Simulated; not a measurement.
K2CuBr2F2:

```xyz
7
Lattice="5.0293 0.0000 0.0000 0.0000 5.0293 0.0000 0.0000 0.0000 6.6349" Properties=species:S:1:pos:R:3 pbc="T T T"
Br    2.5147    0.0000    0.0000
Br    0.0000    2.5147    0.0000
Cu    0.0000    0.0000    0.0000
K     2.5147    0.0000    3.3174
K     0.0000    2.5147    3.3174
F     2.5147    2.5147    3.3174
F     0.0000    0.0000    3.3174
```

The cell comes from a database or a generator and needn't be the stable form of this composition.

Base run:

| Property | Result |
| --- | --- |
| Program | unnamed code |
| Functional | PBEsol |
| Potentials or basis | built-in PAW |
| Cutoff | 420 eV |
| Density cutoff | 1680 eV |
| k mesh | 5 × 5 × 4 |
| Occupations | gaussian, width 0.02 eV |
| Spin | no spin polarisation |

Its results: band gap on the k mesh none (metal or under the smearing width); pressure -1.2 GPa.

Problem. The run is repeated on the same cell with these changes: occupations from gaussian, width 0.02 eV to gaussian, width 0.05 eV; dispersion from none to D4. What comes out?

Solution. Band gap on the k mesh none (metal or under the smearing width); pressure -1.7 GPa.

Caveats: an odd number of electrons without spin polarisation forces a metal; a magnetic or distorted state may lie lower; the run has no spin polarisation; semilocal functionals often make such compounds metallic where correlation or magnetic order opens a gap, which also shifts bond lengths; the PAW data sets come from PBE, with cores solved anew for the run's functional, which leaves a small shift of forces and pressure; pairwise dispersion overbinds metals, which lowers pressure and volume (some runs).

Not every run made on this cell is shown here.

Wall time of the runs with 7 atoms in the input: PBEsol+D4 single point, 2.9 s; PBEsol single point, 3.9 s. They ran on 4 threads of Arm Neoverse V2. Launch command: `dft run input.yaml --threads 4 --pin off --max-ram 11264MiB --backend cpu --events-out ev --progress --plain --runs-dir out`. The times give a sense of scale, and aren't a controlled comparison. The hosts were shared with other jobs. The program was a development build.
